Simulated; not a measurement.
Crystal: Al2Pd.

```xyz
3
Lattice="0.0000 2.9495 2.9495 2.9495 0.0000 2.9495 2.9495 2.9495 0.0000" Properties=species:S:1:pos:R:3 pbc="T T T"
Pd    0.0000    0.0000    0.0000
Al    4.4243    4.4243    4.4243
Al    1.4748    1.4748    1.4748
```

The cell comes from a database or a generator and needn't be the stable form of this composition.

Below is the output of the program for this cell. Logs are shortened: lines on timing, memory, paths and dates and some standing lists are left out, and cuts for length are marked.

```text
Warning: RAYON_NUM_THREADS=2 ignored (pool sized by the plan → 2); use --threads N
Engine: dft, x86_64-unknown-linux-gnu
Pseudopotentials: kind: paw
Pseudopotential: Pd, paw, valence charge 18, recommended cutoff 420 eV (normal), Pd.paw
Pseudopotential: Al, paw, valence charge 3, recommended cutoff 420 eV (normal), Al.paw
Functional definition: PBEsol
  exchange = pbesol_x
  correlation = pbesol_c
Crystal: 3 atoms, lattice volume = 51.321 Å³
Basis set: ecut = 420 eV, 965 PW (Γ), exchange–correlation on 60×60×60 points (8 copies of the dense FFT grid, shifted against one another)
Bands: 16, of which v1, the nominal top of the filled ones, is band 12 counted from 1 (11 counted from 0)
Symmetry: 48 space group operations
Space group: Fm-3m (ITA 225), of the structure as read, at distance tolerance 3.7e-5 Å
k-points: 29 of 512
Non-local potential: Pd, projectors of the file, l = 0: 2, l = 1: 2, l = 2: 2, l = 3: 1
Non-local potential: Al, projectors of the file, l = 0: 2, l = 1: 2, l = 2: 1
PAW form: soft (Blöchl's): semilocal exchange-correlation on the pseudo side does not see the compensation charge
PAW frozen core: Pd, regenerated for the run's functional, and the local potential with it (the file was generated under x = pbe(κ = 0.804, μ = 0.2195149727645171), c = pbe(β = 0.06672455060314922))
PAW frozen core: Al, regenerated for the run's functional, and the local potential with it (the file was generated under x = pbe(κ = 0.804, μ = 0.2195149727645171), c = pbe(β = 0.06672455060314922))
PAW one-centre angular grid: Pd, 590 points (default); XC on 64 Gauss nodes
PAW one-centre angular grid: Al, 110 points (default); XC on 64 Gauss nodes
Initial density: superposition of atomic densities (neutral atoms: chi_scale 0, normalization atom), corrected by the library's trained network
Initial wavefunctions: pseudopotential atomic-orbital guess
Functional: x = pbesol(κ = 0.804, μ = 0.12345679012345678), c = pbesol(β = 0.046)
SCF iter   1: F=—  HF=-7957.580992 eV  |F-HF|=—  |Δ(HF+E_count)|=         —  Δρ=4.21e-3  dr2=1.10e-2  ethr=1.77e-3  ⟨swp⟩=5.7  Hψ=2471  notcnv=0
preconditioner: auto → Kerker (q_TF=auto, 2.404 Å⁻¹)  [metal: Δε(μ)=0.121 eV  Ē_g=7.895 eV  σ=0.050 eV  W_gap=0.45  n_scr=14 (ndim 8)  ℏωp=20.7 eV  f_vac=0.001  D(μ)=1.53/eV (n_scr^D=14)]
SCF iter   2: F=—  HF=-7957.579307 eV  |F-HF|=—  |Δ(HF+E_count)|=   1.69e-3  Δρ=1.16e-3  dr2=6.89e-4  ethr=4.60e-5  ⟨swp⟩=2.4  Hψ=977  notcnv=0  defer=7
SCF iter   3: F=—  HF=-7957.579322 eV  |F-HF|=—  |Δ(HF+E_count)|=   1.50e-5  Δρ=6.65e-4  dr2=3.43e-4  ethr=2.87e-6  ⟨swp⟩=2.0  Hψ=673  notcnv=0  defer=7
[... 57 lines left out ...]
Internal energy: -7957.230209 eV  (E = F + TS)
E sigma→0 (E₀):  -7957.236162 eV
Entropy (-TS):   -0.011906 eV (-3.969 meV/atom)
Fermi energy:    12.433411 eV
--- Per-component energies (eV) ---
  E_band       = -255.809265
  E_kinetic    = 569.818528
  E_local      = -2896.067486  (includes V_loc(G=0)·N_el)
  E_nonlocal   = 237.748831
  E_hartree    = 1223.186146
  E_xc         = -251.380346
  E_vxc        = -275.914377  (∫ρ·V_xc dr)
  E_paw        = -4594.697705  (= ΣΔE_a)
  E_vpaw       = -337.767338  (= ΣTr[D̂ρ^β])
  E_aug_tail   = 0.000210  (compensation charges beyond the density's cutoff)
  E_ewald      = -2246.179188
  E_core_change = 0.340802  (= ΣΔE_core)
  E_smearing   = -0.011906  (= −TS)
  E_closure    = -0.000000  (closes the sum)
  Σ components = -7957.242115   (vs F -7957.242115, Δ=0.00e0)
--- Forces (eV/Å), atoms counted from 1 ---
  atom   1  Pd     0.00000000    -0.00000000    -0.00000000
  atom   2  Al     0.00000000     0.00000000     0.00000000
  atom   3  Al    -0.00000000    -0.00000000    -0.00000000
  max |Σ_I F_I| component: 1.39e-17 eV/Å
--- Stress (GPa, compression-positive) ---
       19.968495      -0.000000      -0.000000
       -0.000000      19.968495      -0.000000
       -0.000000      -0.000000      19.968495
  P = ⅓ Tr σ = 19.9685 GPa (199.685 kbar)
--- Band table (eV; the first three rows and the last of 29) ---
  k-point 0: bands = ["-73.2773", "-39.0533", "-39.0533", "-39.0533", "1.9571", "6.8631", "6.8631", "6.8631", "8.1008", "8.1008", "16.4999", "16.4999", "16.4999", "16.7424", "17.6183", "17.6183"]
  k-point 1: bands = ["-73.2773", "-39.0540", "-39.0534", "-39.0534", "2.1870", "6.7624", "6.9303", "6.9303", "8.0807", "8.0807", "14.2059", "15.8428", "15.8428", "16.8708", "18.4524", "18.4524"]
  k-point 2: bands = ["-73.2772", "-39.0556", "-39.0536", "-39.0536", "2.8505", "6.5148", "7.0667", "7.0667", "8.0886", "8.0886", "11.5927", "14.8664", "14.8664", "16.9898", "17.8504", "17.8504"]
  k-point 28: bands = ["-73.2771", "-39.0564", "-39.0564", "-39.0549", "6.0670", "6.0670", "6.7139", "7.4276", "8.0446", "8.9315", "9.2702", "9.2702", "11.1014", "17.8147", "17.8147", "18.6470"]
--- Relaxed structure (4 steps of the walk, 4 accepted, 1 SCFs on fresh bases) ---
  F+E_penalty+E_count = -7957.24211480 eV   max|allowed force component| = 4.626e-17 eV/Å   (the final SCF, on the basis selected at the relaxed cell)
  cell:  # Å, volume = 44.9515 Å³
    - [-1.3152429059911741e-33, 2.8220928474627067, 2.8220928474627067]
    - [2.8220928474627067, -2.299286629844135e-33, 2.8220928474627067]
    - [2.8220928474627067, 2.8220928474627067, -4.044451551110874e-34]
  atoms:
    - { symbol: Pd, position: [-2.680991948380278e-35, 1.496367599095969e-35, 2.1538624532441978e-35] }
    - { symbol: Al, position: [0.7499999999999999, 0.7499999999999999, 0.7499999999999999] }
    - { symbol: Al, position: [0.25, 0.25, 0.25] }
```

Write the input and the command behind it.

Relaxation of cell and atoms with PBEsol, no spin polarisation. The files as run (others can give the same):

input.yaml
```yaml
crystal:
  lattice:
    - [0.0, 2.9495355677, 2.9495355677]
    - [2.9495355677, 0.0, 2.9495355677]
    - [2.9495355677, 2.9495355677, 0.0]
  atoms:
    - { symbol: Pd, position: [0.0, 0.0, 0.0] }
    - { symbol: Al, position: [0.75, 0.75, 0.75] }
    - { symbol: Al, position: [0.25, 0.25, 0.25] }
hamiltonian:
  xc: pbesol
  pseudopotentials: { kind: paw }
kpoints:
  mp_grid: { grid: [8, 8, 8] }
scf:
  occupations: { method: fermi_dirac, width: 0.05 }
output:
  forces: true
  stress: true
  eigenvalues: true
  write_density: true
  write_potential: true
  elf: true
  volumetric_format: npy
relax:
  f_tol: 0.01
  max_steps: 40
  cell: { stress_tol: 0.05, p_target: 20.0 }
```

Potentials or basis: built-in PAW.
The run is started by
```sh
$ dft run input.yaml --threads 2 --pin off --max-ram 5632MiB --backend cpu --events-out ev --progress --plain --runs-dir out
```

Caveat: the plane-wave basis is chosen anew once the cell has moved, so the energies of steps on either side of that aren't comparable; the PAW data sets come from PBE, with cores solved anew for the run's functional, which leaves a small shift of forces and pressure.

Run time: the PBEsol cell relaxation behind this (3 atoms in its input) took 6 s of wall time on 2 threads of Intel Xeon Platinum 8259CL (Skylake/Cascade Lake), with a peak memory of 0.4 GiB. The host was shared, and the program was a development build.
